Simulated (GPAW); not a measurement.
# Ti3Ag (P4/mmm) in GPAW: reference runs

How does Ti3Ag come out in PBEsol? The cell is run as given and disturbed.

All numbers are computed with GPAW 26.7.0; they aren't measurements. Logs are shortened: lines on timing, memory, paths and dates and some standing lists are left out, and cuts for length are marked. The log counts tension as positive stress, the text compression.

### Step 1. The structure

Symmetry: P4/mmm, No. 123, tetragonal system. Conventional cell: a = 4.187 Å, b = 4.187 Å, c = 3.950 Å, α = 90.00°, β = 90.00°, γ = 90.00°. Around Ag (site symmetry 4/mmm) lie 12 Ti at 2.88 to 2.96 Å. Ti (site symmetry 4/mmm) is surrounded by 8 Ti at 2.88 Å and 4 Ag at 2.96 Å. Ti (site symmetry mmm) has 4 Ag at 2.88 Å and 8 Ti at 2.88 to 2.96 Å as nearest neighbours.

### Step 2. Single point, PBEsol

run.py reads:

```python
from ase import Atoms
from ase.dft.bandgap import bandgap
from ase.io import write
from ase.units import Bohr, GPa
from gpaw import GPAW, PW, setup_paths
from gpaw.elf import elf_from_dft_calculation

setup_paths.insert(0, '.')

atoms = Atoms(['Ag', 'Ti', 'Ti', 'Ti'],
              cell=[[4.187, 0.0, 0.0],
                    [0.0, 4.187, 0.0],
                    [0.0, 0.0, 3.95]],
              scaled_positions=[[0.0, 0.0, 0.0],
                                [0.5, 0.5, 0.0],
                                [0.5, 0.0, 0.5],
                                [0.0, 0.5, 0.5]],
              pbc=True)

calc = GPAW(mode=PW(600),
            xc='PBEsol',
            kpts={'size': (7, 7, 7), 'gamma': True},
            occupations={'name': 'fermi-dirac', 'width': 0.05},
            nbands=48,
            convergence={'density': 1e-05, 'energy': 1e-05},
            maxiter=150,
            txt='gpaw.txt')
atoms.calc = calc
energy = atoms.get_potential_energy()
forces = atoms.get_forces()
stress = atoms.get_stress()
calc.write('gs.gpw')
write('result.traj', atoms)
print(f'Energy: {energy:.6f} eV')
print('Forces (eV/A):')
print(forces.round(4))
print('Stress (GPa):', (stress / GPa).round(3))
print('Fermi level:', round(calc.get_fermi_level(), 4), 'eV')
print(f'Gap: {bandgap(calc)[0]:.4f} eV, direct: {bandgap(calc, direct=True)[0]:.4f} eV')

# fields on the real-space grid
write('density.cube', atoms, data=calc.get_pseudo_density() * Bohr**3)
write('potential.cube', atoms, data=calc.get_electrostatic_potential())
write('elf.cube', atoms, data=elf_from_dft_calculation(calc).data)
```

Potentials or basis: PAW data sets generated in the run's folder for this functional, pw.

Command:

```sh
$ gpaw-setup -f PBEsol Ag Ti
$ OMP_NUM_THREADS=1 python run.py
```

gpaw.txt:

```text
__  _  _
 | _ |_)|_||  |
 |__||  | ||/\| - 26.7.0

Input parameters:
  mode=PW(ecut=600.0),
  convergence={'density': 1e-05, 'energy': 1e-05},
  kpts=MonkhorstPack(size=(7, 7, 7), gamma=True),
  maxiter=150,
  nbands=48,
  occupations=Occupations(name='fermi-dirac', width=0.05),
  xc=XC(name='PBEsol')

Diagonalizing LCAO Hamiltonian
Converting LCAO to pw mode
    .---------.
   /|         |
  / |         |
 *  |         |
 | Ti         |
 |  .---------.
 | /  Tii    /
 |/         /
 Ag--------*

Atoms  # Å, Bohr magnetons
|   | symbol |        x |        y |        z |    initial magnetic moments |
|---|--------|----------|----------|----------|-----------------------------|
| 0 |     Ag | 0.000000 | 0.000000 | 0.000000 | ( 0.0000,  0.0000,  0.0000) |
| 1 |     Ti | 2.093500 | 2.093500 | 0.000000 | ( 0.0000,  0.0000,  0.0000) |
| 2 |     Ti | 2.093500 | 0.000000 | 1.975000 | ( 0.0000,  0.0000,  0.0000) |
| 3 |     Ti | 0.000000 | 2.093500 | 1.975000 | ( 0.0000,  0.0000,  0.0000) |

Unit cell  # Å
| periodic |        x |        y |        z |  lengths |    angles |
|----------|----------|----------|----------|----------|-----------|
|      yes | 4.187000 | 0.000000 | 0.000000 | 4.187000 | 90.000000 |
|      yes | 0.000000 | 4.187000 | 0.000000 | 4.187000 | 90.000000 |
|      yes | 0.000000 | 0.000000 | 3.950000 | 3.950000 | 90.000000 |

Number of symmetries: 16
Symmetry operations  # r_c * U_cc + t_c -> r_c
|    | kind |            matrix            |
|----|------|------------------------------|
|  0 |  E   |  1, 0, 0,  0, 1, 0,  0, 0, 1 |
|  1 |  σ   |  1, 0, 0,  0, 1, 0,  0, 0,-1 |
|  2 |  σ   |  1, 0, 0,  0,-1, 0,  0, 0, 1 |
|  3 |  C2  |  1, 0, 0,  0,-1, 0,  0, 0,-1 |
|  4 |  σ   |  0, 1, 0,  1, 0, 0,  0, 0, 1 |
|  5 |  C2  |  0, 1, 0,  1, 0, 0,  0, 0,-1 |
|  6 |  C4  |  0, 1, 0, -1, 0, 0,  0, 0, 1 |
|  7 |  S4  |  0, 1, 0, -1, 0, 0,  0, 0,-1 |
|  8 |  C4  |  0,-1, 0,  1, 0, 0,  0, 0, 1 |
|  9 |  S4  |  0,-1, 0,  1, 0, 0,  0, 0,-1 |
| 10 |  σ   |  0,-1, 0, -1, 0, 0,  0, 0, 1 |
| 11 |  C2  |  0,-1, 0, -1, 0, 0,  0, 0,-1 |
| 12 |  σ   | -1, 0, 0,  0, 1, 0,  0, 0, 1 |
| 13 |  C2  | -1, 0, 0,  0, 1, 0,  0, 0,-1 |
| 14 |  C2  | -1, 0, 0,  0,-1, 0,  0, 0, 1 |
| 15 |  i   | -1, 0, 0,  0,-1, 0,  0, 0,-1 |

BZ-sampling:
  Number of BZ points: 343
  Number of IBZ points: 40

  Monkhorst-Pack size: [7, 7, 7]
  Monkhorst-Pack shift: [0, 0, 0]

K-points  # in reciprocal-cell coordinates
|     |                                coordinates |     weight |
|-----|--------------------------------------------|------------|
|   0 | (  0.00000000,   0.00000000,   0.00000000) | 0.00291545 |
|   1 | (  0.00000000,   0.00000000,   0.14285714) | 0.00583090 |
|   2 | (  0.00000000,   0.00000000,   0.28571429) | 0.00583090 |
|   3 | (  0.00000000,   0.00000000,   0.42857143) | 0.00583090 |
|   4 | (  0.14285714,   0.00000000,   0.00000000) | 0.01166181 |
|   5 | (  0.14285714,   0.00000000,   0.14285714) | 0.02332362 |
|   6 | (  0.14285714,   0.00000000,   0.28571429) | 0.02332362 |
|   7 | (  0.14285714,   0.00000000,   0.42857143) | 0.02332362 |
|   8 | (  0.14285714,   0.14285714,   0.00000000) | 0.01166181 |
|   9 | (  0.14285714,   0.14285714,   0.14285714) | 0.02332362 |
| ... |                                            |            |
|  39 | (  0.42857143,   0.42857143,   0.42857143) | 0.02332362 |

Plane wave coefficients: 2339
Cutoff: 600.0 eV

Spin-components: 1 (collinear spins)
Bands:           48
Projectors:      24
Spin-degeneracy: 2
Datatype:        complex128

Parallelization:
  kpt:    1
  domain: 1
  band:   1

Density:
  Valence electrons: 53.0
  Components: 1
  Grid points: [24 24 24]
  Charge: 0.0  # |e|

Potential:
  Grid points: [24 24 24]

species:
  Ag:
    name:    Silver
    Z:       47.0
    valence: 17
    core:    30
    charge:  0.0  # [|e|]
    compensation charges:
      type: gauss
      rc: 0.40  # [Å]
      lmax: 2
    cutoffs:
      filter: 2.35  # [Å]
      core: 2.19  # [Å]
    projectors
    | kind |    occ | energy [eV] | rcut [Å] |
    |------|--------|-------------|----------|
    |   5s |  1.000 |      -4.417 |    1.286 |
    |   4p |  6.000 |     -58.524 |    1.328 |
    |   5p |  0.000 |      -0.670 |    1.328 |
    |   4d | 10.000 |      -7.455 |    1.180 |
    |    s |        |      22.795 |    1.286 |
    |    d |        |      19.756 |    1.180 |

    Using partial waves for Ag as LCAO basis

  Ti:
    name:    Titanium
    Z:       22.0
    valence: 12
    core:    10
    charge:  0.0  # [|e|]
    compensation charges:
      type: gauss
      rc: 0.38  # [Å]
      lmax: 2
    cutoffs:
      filter: 2.23  # [Å]
      core: 1.02  # [Å]
    projectors
    | kind |    occ | energy [eV] | rcut [Å] |
    |------|--------|-------------|----------|
    |   3s |  2.000 |     -62.441 |    1.270 |
    |   4s |  2.000 |      -4.477 |    1.270 |
    |   3p |  6.000 |     -38.776 |    1.058 |
    |   4p |  0.000 |      -1.449 |    1.058 |
    |   3d |  2.000 |      -4.275 |    1.058 |
    |    d |        |      22.937 |    1.058 |

    Using partial waves for Ti as LCAO basis

Reference energy: -214122.210520  # eV

eigensolver:
  PPCG
  Converge bands: occupied
  niter=2

density mixing:
  MSR1-Mixer
  Pratt-step length: 0.05
  Maximum mixing coefficient: 0.75
  Old densities: 10
  SVD Regularization: 0.005
  Good broyden scale: 1.0
  Trust region scale: 1.0
  Backstep threshold: 4.0
  History deletion threshold: 6.0
  Fourier metric: weight=20.0, sigma=0.015

occupation numbers:
  Fermi-Dirac:
    width: 0.0500  # eV

poisson solver:
  ecut: 4800.0  # eV

xc functional:
  name: PBEsol with 2 nearest neighbor stencil

convergence criteria:
- Maximum integral of absolute [dens]ity change: 1e-05 electrons / valence electron
- Maximum [total energy] change in last 3 cyles: 1e-05 eV / valence electron
- Maximum integral of absolute [eigenst]ate change: 4e-08 eV^2 / valence electron
maximum number of iterations: 150

SCF iterations
|iter     | |      energy | eigst |  dens |
|---------|-|-------------|-------|-------|
|iter:   1| |  -27.826699 | +0.04 |       |
|iter:   2| |  -26.398444 | -1.97 | -1.10 |
|iter:   3| |  -24.900901 | -1.59 | -1.18 |
|iter:   4| |  -24.742057 | -2.08 | -1.49 |
|iter:   5| |  -24.654947 | -3.10 | -1.66 |
|iter:   6| |  -24.648840 | -3.85 | -2.02 |
|iter:   7| |  -24.645130 | -3.43 | -2.18 |
|iter:   8| |  -24.645294 | -4.15 | -2.77 |
|iter:   9| |  -24.645346c| -5.27 | -3.41 |
|iter:  10| |  -24.645357c| -5.98 | -3.81 |
|iter:  11| |  -24.645359c| -6.90 | -4.34 |
|iter:  12| |  -24.645359c| -7.38 | -4.68 |
|iter:  13| |  -24.645359c| -7.91c| -5.41c|

Converged in 13 steps
Energy contributions relative to reference atoms: (reference = -214122.210520)

Energy contributions:
  Kinetic:          -0.680692
  Coulomb:          -2.183895
  Zero:              0.336264
  External:          0.000000
  Xc:              -22.083834
  Entropy:          -0.066406
  Spinorbit:         0.000000
  ----------------------------
  Free energy:     -24.678562
  Extrapolated:    -24.645359

dipole moment: (-26.772075, -26.772075, -25.252220)  # |e|*Ang

Fermi level: 8.271
Eigenvalues  # (at kpt = [0.000, 0.000, 0.000])
| band index |      eig [eV] | occ [0-2] |
|------------|---------------|-----------|
|          0 |       -48.246 |     2.000 |
|        ... |               |           |
|         18 |         3.172 |     2.000 |
|         19 |         3.172 |     2.000 |
|         20 |         3.181 |     2.000 |
|         21 |         5.508 |     2.000 |
|         22 |         7.767 |     2.000 |
|         23 |         7.767 |     2.000 |
[... 8 lines left out ...]
|         32 |        11.077 |     0.000 |
|         33 |        11.391 |     0.000 |
|        ... |               |           |
|         47 |        20.750 |     0.000 |

No gap
No difference between direct/indirect transitions

Forces  # eV/Ang
|       x |       y |       z |
|---------|---------|---------|
| 0.00000 | 0.00000 | 0.00000 |  # Ag   0
| 0.00000 | 0.00000 | 0.00000 |  # Ti   1
| 0.00000 | 0.00000 | 0.00000 |  # Ti   2
| 0.00000 | 0.00000 | 0.00000 |  # Ti   3

Stress tensor  # eV/Ang^3
|        x |        y |        z |
|----------|----------|----------|
| 0.043401 | 0.000000 | 0.000000 |
| 0.000000 | 0.043401 | 0.000000 |
| 0.000000 | 0.000000 | 0.028538 |

# Writing to gs.gpw (mode='')
```

Run time: 93 s. Hardware: 1 thread of Arm Neoverse V2, shared host; peak memory 0.24 GiB.

What came out:

```yaml
Free_energy: -24.6786 eV
Pressure: -6.2 GPa
Band_gap_on_the_k_mesh: none (metal or under the smearing width)
```

Stress tensor (GPa, compression positive):
```
-6.95  0.00  0.00
 0.00 -6.95  0.00
 0.00  0.00 -4.57
```

Levels at points of the mesh, in eV from the Fermi level:
```tsv
k point	band 24	band 25	band 26	band 27	band 28	band 29
(0.00, 0.00, 0.00)	-0.50	-0.47	-0.21	0.07	2.06	2.06
```

### Step 3. Single point, PBEsol (atoms moved at random, drawn with an rms of 0.05 Å)

run.py reads:

```python
from ase import Atoms
from ase.dft.bandgap import bandgap
from ase.io import write
from ase.units import GPa
from gpaw import GPAW, PW, setup_paths

setup_paths.insert(0, '.')

atoms = Atoms(['Ag', 'Ti', 'Ti', 'Ti'],
              cell=[[4.187, 0.0, 0.0],
                    [0.0, 4.187, 0.0],
                    [0.0, 0.0, 3.95]],
              scaled_positions=[[0.001121, -0.005122, 0.0045],
                                [0.499603, 0.493858, 0.005846],
                                [0.503478, -0.00215, 0.494791],
                                [-0.011302, 0.495602, 0.495876]],
              pbc=True)

calc = GPAW(mode=PW(600),
            xc='PBEsol',
            kpts={'size': (7, 7, 7), 'gamma': True},
            occupations={'name': 'fermi-dirac', 'width': 0.05},
            nbands=48,
            convergence={'density': 1e-05, 'energy': 1e-05},
            maxiter=150,
            txt='gpaw.txt')
atoms.calc = calc
energy = atoms.get_potential_energy()
forces = atoms.get_forces()
stress = atoms.get_stress()
calc.write('gs.gpw')
write('result.traj', atoms)
print(f'Energy: {energy:.6f} eV')
print('Forces (eV/A):')
print(forces.round(4))
print('Stress (GPa):', (stress / GPa).round(3))
print('Fermi level:', round(calc.get_fermi_level(), 4), 'eV')
print(f'Gap: {bandgap(calc)[0]:.4f} eV, direct: {bandgap(calc, direct=True)[0]:.4f} eV')
```

Potentials or basis: PAW data sets generated in the run's folder for this functional, pw.

Command:

```sh
$ gpaw-setup -f PBEsol Ag Ti
$ OMP_NUM_THREADS=1 python run.py
```

gpaw.txt:

```text
__  _  _
 | _ |_)|_||  |
 |__||  | ||/\| - 26.7.0

Input parameters:
  mode=PW(ecut=600.0),
  convergence={'density': 1e-05, 'energy': 1e-05},
  kpts=MonkhorstPack(size=(7, 7, 7), gamma=True),
  maxiter=150,
  nbands=48,
  occupations=Occupations(name='fermi-dirac', width=0.05),
  xc=XC(name='PBEsol')

Diagonalizing LCAO Hamiltonian
Converting LCAO to pw mode
    .---------.
   /|         |
  / |         |
 *  |    Ti   |
 |  |       Ti|
 |  Ag--------.
 | /   Ti    /
 |/         /
 *---------*

Atoms  # Å, Bohr magnetons
|   | symbol |         x |         y |        z |    initial magnetic moments |
|---|--------|-----------|-----------|----------|-----------------------------|
| 0 |     Ag |  0.004694 | -0.021446 | 0.017775 | ( 0.0000,  0.0000,  0.0000) |
| 1 |     Ti |  2.091838 |  2.067783 | 0.023092 | ( 0.0000,  0.0000,  0.0000) |
| 2 |     Ti |  2.108062 | -0.009002 | 1.954424 | ( 0.0000,  0.0000,  0.0000) |
| 3 |     Ti | -0.047321 |  2.075086 | 1.958710 | ( 0.0000,  0.0000,  0.0000) |

[... 164 lines left out ...]
Energy contributions relative to reference atoms: (reference = -214122.210520)

Energy contributions:
  Kinetic:          -0.505515
  Coulomb:          -2.292448
  Zero:              0.334924
  External:          0.000000
  Xc:              -22.133783
  Entropy:          -0.066590
  Spinorbit:         0.000000
  ----------------------------
  Free energy:     -24.663411
  Extrapolated:    -24.630116

dipole moment: (-0.768717, 26.299398, -24.667501)  # |e|*Ang

Fermi level: 8.270
Eigenvalues  # (at kpt = [0.000, 0.000, 0.000])
| band index |      eig [eV] | occ [0-2] |
|------------|---------------|-----------|
|          0 |       -48.243 |     2.000 |
|        ... |               |           |
|         18 |         3.170 |     2.000 |
|         19 |         3.171 |     2.000 |
|         20 |         3.179 |     2.000 |
|         21 |         5.510 |     2.000 |
|         22 |         7.767 |     2.000 |
|         23 |         7.769 |     2.000 |
[... 8 lines left out ...]
|         32 |        11.107 |     0.000 |
|         33 |        11.287 |     0.000 |
|        ... |               |           |
|         47 |        20.767 |     0.000 |

No gap
No difference between direct/indirect transitions

Forces  # eV/Ang
|        x |        y |        z |
|----------|----------|----------|
| -0.00286 |  0.00303 | -0.18056 |  # Ag   0
| -0.11033 |  0.05000 | -0.21649 |  # Ti   1
| -0.13826 | -0.06493 |  0.20754 |  # Ti   2
|  0.25140 |  0.01208 |  0.18958 |  # Ti   3

Stress tensor  # eV/Ang^3
|         x |         y |         z |
|-----------|-----------|-----------|
|  0.042392 | -0.000012 |  0.000265 |
| -0.000012 |  0.042410 | -0.000009 |
|  0.000265 | -0.000009 |  0.028203 |

# Writing to gs.gpw (mode='')
```

stdout:

```text
Energy: -24.630116 eV
Forces (eV/A):
[[-0.0029  0.003  -0.1806]
 [-0.1103  0.05   -0.2165]
 [-0.1383 -0.0649  0.2075]
 [ 0.2514  0.0121  0.1896]]
Stress (GPa): [ 6.792e+00  6.795e+00  4.519e+00 -1.000e-03  4.200e-02 -2.000e-03]
Fermi level: 8.2695 eV
Gap: 0.0000 eV, direct: 0.0000 eV
```

Wall time 6.8 min (1 thread of Arm Neoverse V2, shared host); peak memory 0.55 GiB.

Results:

```yaml
Free_energy: -24.6634 eV
Pressure: -6.0 GPa
Largest_force: 0.315 eV/Å
Band_gap_on_the_k_mesh: none (metal or under the smearing width)
```

Forces in eV/Å, atoms in the order of the input:
```
Ag  -0.003  0.003 -0.181
Ti  -0.110  0.050 -0.216
Ti  -0.138 -0.065  0.208
Ti   0.251  0.012  0.190
```

Stress tensor (GPa, compression positive):
```
-6.79  0.00 -0.04
 0.00 -6.79  0.00
-0.04  0.00 -4.52
```
